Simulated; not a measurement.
# ScAs: response to strain

ScAs is deformed so: zz strain of -1 %. What stress and forces result, by LAPW, PAW and all-electron datasets made for the crystal?

Program: an electronic-structure code. Level of theory: DFT LDA, scalar-relativistic. These are calculated values, not measurements.

## (1) The structure to begin with

It takes space group Fm-3m (No. 225, cubic). Conventional cell: a = 5.487 Å, b = 5.487 Å, c = 5.487 Å, α = 90.00°, β = 90.00°, γ = 90.00°. Around Sc (site symmetry m-3m) lie 6 As at 2.74 Å. As (site symmetry m-3m) is surrounded by 6 Sc at 2.74 Å.

Coordinates:

```cif
data_structure
_symmetry_space_group_name_H-M 'Fm-3m'
_symmetry_Int_Tables_number 225
_cell_length_a 5.4870
_cell_length_b 5.4870
_cell_length_c 5.4870
_cell_angle_alpha 90.000
_cell_angle_beta 90.000
_cell_angle_gamma 90.000
_cell_volume 165.20
loop_
_atom_site_label
_atom_site_type_symbol
_atom_site_symmetry_multiplicity
_atom_site_Wyckoff_symbol
_atom_site_fract_x
_atom_site_fract_y
_atom_site_fract_z
_atom_site_occupancy
Sc1 Sc 4 a 0.00000 0.00000 0.00000 1
As1 As 4 b 0.50000 0.00000 0.00000 1
```

The file gives the conventional cell by its symmetry; the runs use the cell typed in the input.

Atoms are numbered in the order of the input: Sc1, As2.

## (2) After the deformation

Space group Fm-3m before, I4/mmm after.

## (3) Full-potential LAPW

File input.yaml:

```yaml
crystal:
  lattice:
    - [0.0, 2.7435, 2.716065]
    - [2.7435, 0.0, 2.716065]
    - [2.7435, 2.7435, 0.0]
  atoms:
    - { symbol: Sc, position: [0.0, 0.0, 0.0] }
    - { symbol: As, position: [0.5, 0.5, 0.5] }
kpoints:
  mp_grid: { grid: [10, 10, 10] }
  band_path:
    path:
      - [0.0, 0.0, 0.0]
      - [0.0, 0.5, 0.5]
      - [0.25, 0.75, 0.5]
      - [0.0, 0.5, 0.0]
      - [0.0, 0.0, 0.0]
      - [0.5, 0.5, 0.0]
      - [0.3775380063, 0.6224619937, 0.0]
      - [-0.3775380063, 0.3775380063, 0.0]
      - [0.0, 0.0, 0.0]
    npoints: 5
scf:
  occupations: { method: fermi_dirac, width: 0.03 }
hamiltonian:
  xc: lda
  pseudopotentials: { kind: all_electron, lapw: { basis_error: 0.0005 } }
output:
  forces: true
  stress: true
  eigenvalues: true
```

The run is started by

```sh
$ dft run input.yaml --threads 1 --pin off --max-ram 3072MiB --backend cpu --events-out ev --progress --plain --runs-dir out
```

What it wrote (excerpt; [...] marks lines left out):

```text
LAPW: plane waves up to 8.185 Å⁻¹, error target 5.0e-4 eV per atom; small_component_spin mean_spin; Sc in spheres of 1.359 Å, 17 of its electrons in bands, Dirac shells []; As in spheres of 1.357 Å, 23 of its electrons in bands, Dirac shells []
[...]
Pseudopotentials: kind: all_electron
Pseudopotential: Sc, LAPW, valence charge 17, Koelling and Harmon's equation, gaussian nucleus
Pseudopotential: As, LAPW, valence charge 23, Koelling and Harmon's equation, gaussian nucleus
Functional definition: SPW92
[...]
Crystal: 2 atoms, lattice volume = 40.887 Å³
Basis set: ecut = 255.2655459565603 eV, 363 PW (Γ), exchange–correlation at level 2
Bands: 24, of which v1, the nominal top of the filled ones, is band 20 counted from 1 (19 counted from 0)
Symmetry: 16 space group operations
Space group: I4/mmm (ITA 139), of the structure as read, at distance tolerance 3.4e-5 Å
k-points: 102 of 1000
[...]
SCF iter   1: F=—  HF=-82193.599078 eV  |F-HF|=—  |Δ(HF+E_count)|=         —  Δρ=3.34e-2  dr2=8.35e-1  ethr=2.09e-3  ⟨swp⟩=2.0  Hψ=15322  notcnv=0
[...]
the basis was enlarged: its passes take 77.6 KiB over the memory plan, 1 of 1 planned eigensolver slots
[...]
SCF iter   9: F=-82193.318112 eV  HF=-82193.318112 eV  |F-HF|=4.15e-8  |Δ(HF+E_count)|=   5.43e-7  Δρ=7.62e-6  dr2=2.66e-8  ethr=2.10e-9  ⟨swp⟩=2.0  Hψ=7330  notcnv=0
[...]
NSCF: frozen V_eff on 41 k-points
SCF converged after 9 iterations
Free energy (F): -82193.318112 eV
[...]
E sigma→0 (E₀):  -82193.317221 eV
Entropy (-TS):   -0.001783 eV (-0.892 meV/atom)
Fermi energy:    11.323484 eV
[...]
--- Forces (eV/Å), atoms counted from 1 ---
  atom   1  Sc     0.00000000     0.00000000    -0.00000000
  atom   2  As    -0.00000000    -0.00000000    -0.00000000
[...]
--- Stress (GPa, compression-positive) ---
       -6.025674       0.000000      -0.000000
        0.000000      -6.025674      -0.000000
       -0.000000      -0.000000      -4.569156
  P = ⅓ Tr σ = -5.5402 GPa (-55.402 kbar)
--- Band table (eV; the first three rows and the last of 102) ---
  k-point 0: bands = ["-371.0427", "-371.0427", "-371.0374", "-171.9624", "-115.8795", "-115.8795", "-115.8764", "-37.7833", "-23.4592", "-23.4576", "-23.4423", "-23.4405", "-23.4405", "-16.6605", "-16.6605", "-16.6546", "-0.3747", "12.1905", "12.1905", "12.2030", "12.2030", "12.2120", [...]
[...]
```

It took 24 s on 1 thread of Arm Neoverse V2, shared host; peak memory 0.46 GiB.

Read from it: pressure -5.54 GPa; no gap.

## (4) PAW with frozen cores

File input.yaml:

```yaml
crystal:
  lattice:
    - [0.0, 2.7435, 2.716065]
    - [2.7435, 0.0, 2.716065]
    - [2.7435, 2.7435, 0.0]
  atoms:
    - { symbol: Sc, position: [0.0, 0.0, 0.0] }
    - { symbol: As, position: [0.5, 0.5, 0.5] }
kpoints:
  mp_grid: { grid: [10, 10, 10] }
scf:
  occupations: { method: fermi_dirac, width: 0.03 }
hamiltonian:
  xc: lda
  pseudopotentials: { kind: paw }
output:
  forces: true
  stress: true
  eigenvalues: true
  efg: { contact_densities: true }
```

The run is started by

```sh
$ dft run input.yaml --threads 1 --pin off --max-ram 3072MiB --backend cpu --events-out ev --progress --plain --runs-dir out
```

What it wrote (excerpt; [...] marks lines left out):

```text
[...]
Pseudopotentials: kind: paw
Pseudopotential: Sc, paw, valence charge 11, recommended cutoff 420 eV (normal)
Pseudopotential: As, paw, valence charge 15, recommended cutoff 420 eV (normal)
[... 1 set-up line as earlier in the session ...]
[...]
Crystal: 2 atoms, lattice volume = 40.887 Å³
Basis set: ecut = 420 eV, 813 PW (Γ)
Bands: 17, of which v1, the nominal top of the filled ones, is band 13 counted from 1 (12 counted from 0)
[... 2 set-up lines as earlier in the session ...]
k-points: 102 of 1000
[...]
SCF iter   1: F=—  HF=-6865.572264 eV  |F-HF|=—  |Δ(HF+E_count)|=         —  Δρ=4.65e-3  dr2=4.53e-3  ethr=1.77e-3  ⟨swp⟩=5.0  Hψ=7301  notcnv=0
[...]
SCF iter   7: F=-6865.570746 eV  HF=-6865.570746 eV  |F-HF|=1.71e-9  |Δ(HF+E_count)|=   2.21e-8  Δρ=5.47e-6  dr2=1.46e-8  ethr=3.85e-10  ⟨swp⟩=4.0  Hψ=5275  notcnv=0
[...]
  atom   1  Sc     0.00000000     0.00000000    -0.00000000
  atom   2  As    -0.00000000    -0.00000000     0.00000000
[...]
--- Stress (GPa, compression-positive) ---
       -6.032358       0.000000      -0.000000
        0.000000      -6.032358      -0.000000
       -0.000000      -0.000000      -4.577539
  P = ⅓ Tr σ = -5.5474 GPa (-55.474 kbar)
--- PAW observables at the nuclei: V_zz in 10²¹ V/m², potentials from the cell's mean, atoms counted from 1 ---
  atom   1  Sc V_zz =    -0.464324   η = 0.0000   by run symmetry: allowed
            electrostatic potential = -2369.908489 V   contact ρ = 48231.337533 e/Å³
  atom   2  As V_zz =    -0.830778   η = 0.0000   by run symmetry: allowed
            electrostatic potential = -4517.206641 V   contact ρ = 234345.032920 e/Å³
--- Band table (eV; the first three rows and the last of 102) ---
  k-point 0: bands = ["-38.3236", "-24.0138", "-24.0122", "-23.9972", "-23.9955", "-23.9955", "-17.2048", "-17.2048", "-17.1990", "-0.9083", "11.6572", "11.6572", "11.6697", "11.6697", "11.6786", "11.7163", "12.1331"]
[...]
```

It took 4.8 s on 1 thread of Arm Neoverse V2, shared host; peak memory 0.4 GiB.

This run gives: pressure -5.55 GPa; no gap; Vzz Sc1 -0.46 (η = 0.00), As2 -0.83 (η = 0.00) (10²¹ V/m²).

## (5) Datasets made for this crystal

Edit input.yaml of step 4 so:

```diff
@@ -14,3 +14,3 @@
   xc: lda
-  pseudopotentials: { kind: paw }
+  pseudopotentials: { kind: all_electron, datasets: crystal }
 output:
```

The run is started by

```sh
$ dft run input.yaml --threads 1 --pin off --max-ram 3072MiB --backend cpu --events-out ev --progress --plain --runs-dir out
```

What it wrote (excerpt; [...] marks lines left out):

```text
[...]
[... 1 set-up line as earlier in the session ...]
Pseudopotential: Sc, paw, valence charge 11, recommended cutoff 240 eV (normal), Koelling and Harmon's equation, gaussian nucleus
Pseudopotential: As, paw, valence charge 15, recommended cutoff 240 eV (normal), Koelling and Harmon's equation, gaussian nucleus
[... 1 set-up line as earlier in the session ...]
[...]
Crystal: 2 atoms, lattice volume = 40.887 Å³
Basis set: ecut = 240 eV, 331 PW (Γ)
Bands: 12, of which v1, the nominal top of the filled ones, is band 8 counted from 1 (7 counted from 0)
[... 2 set-up lines as earlier in the session ...]
k-points: 102 of 1000
[...]
SCF iter   1: F=—  HF=-82193.633194 eV  |F-HF|=—  |Δ(HF+E_count)|=         —  Δρ=4.36e-2  dr2=1.36e0  ethr=8.92e-3  ⟨swp⟩=2.7  Hψ=6525  notcnv=0
[...]
  atom   1  Sc     0.00000000     0.00000000     0.00000000
  atom   2  As    -0.00000000    -0.00000000     0.00000000
[...]
--- Stress (GPa, compression-positive) ---
       -6.025939       0.000000      -0.000000
        0.000000      -6.025939      -0.000000
       -0.000000      -0.000000      -4.569531
  P = ⅓ Tr σ = -5.5405 GPa (-55.405 kbar)
  It holds what live shells' own plane waves past their cutoff add
--- PAW observables at the nuclei: V_zz in 10²¹ V/m², potentials from the cell's mean, atoms counted from 1 ---
  atom   1  Sc V_zz =    -0.486278   η = 0.0000   by run symmetry: allowed
            electrostatic potential = -2366.869757 V   contact ρ = 48276.317827 e/Å³
  atom   2  As V_zz =    -0.833027   η = 0.0000   by run symmetry: allowed
            electrostatic potential = -4513.678121 V   contact ρ = 234412.216427 e/Å³
--- Band table (eV; the first three rows and the last of 102) ---
  k-point 0: bands = ["-37.7831", "-16.6602", "-16.6602", "-16.6544", "-0.3747", "12.1906", "12.1906", "12.2030", "12.2030", "12.2120"]
[...]
```

Wall time 16 s (1 thread of Arm Neoverse V2, shared host); peak memory 0.68 GiB.

In short: pressure -5.54 GPa; no gap; Vzz Sc1 -0.49 (η = 0.00), As2 -0.83 (η = 0.00) (10²¹ V/m²).

## (6) Side by side

Stress (GPa, compression positive):

```tsv
method	xx	yy	zz	yz	xz	xy
LAPW	-6.03	-6.03	-4.57	0.00	0.00	0.00
PAW	-6.03	-6.03	-4.58	0.00	0.00	0.00
crystal datasets	-6.03	-6.03	-4.57	0.00	0.00	0.00
```

```
          method  pressure (GPa)  Vzz Sc1 (10²¹ V/m²)  Vzz As2 (10²¹ V/m²)  SCF cycles, all passes
            LAPW           -5.54                    –                    –                       9
             PAW           -5.55                -0.46                -0.83                       7
crystal datasets           -5.54                -0.49                -0.83                      11
```

## (7) Summary of results

```
                                 quantity                                              value
                                 pressure  LAPW -5.54, PAW -5.55, crystal datasets -5.54 GPa
largest shear or deviatoric stress (LAPW)                                           0.97 GPa
```

What this shows: The largest part of the stress beyond the pressure is 0.97 GPa in size, in the zz component; the atoms are carried along and not relaxed. No run of the undeformed cell stands beside it, so the pressure holds what the given cell had before the change. PAW: stress within 0.01 GPa of LAPW. Crystal datasets: stress within 0.01 GPa of LAPW.
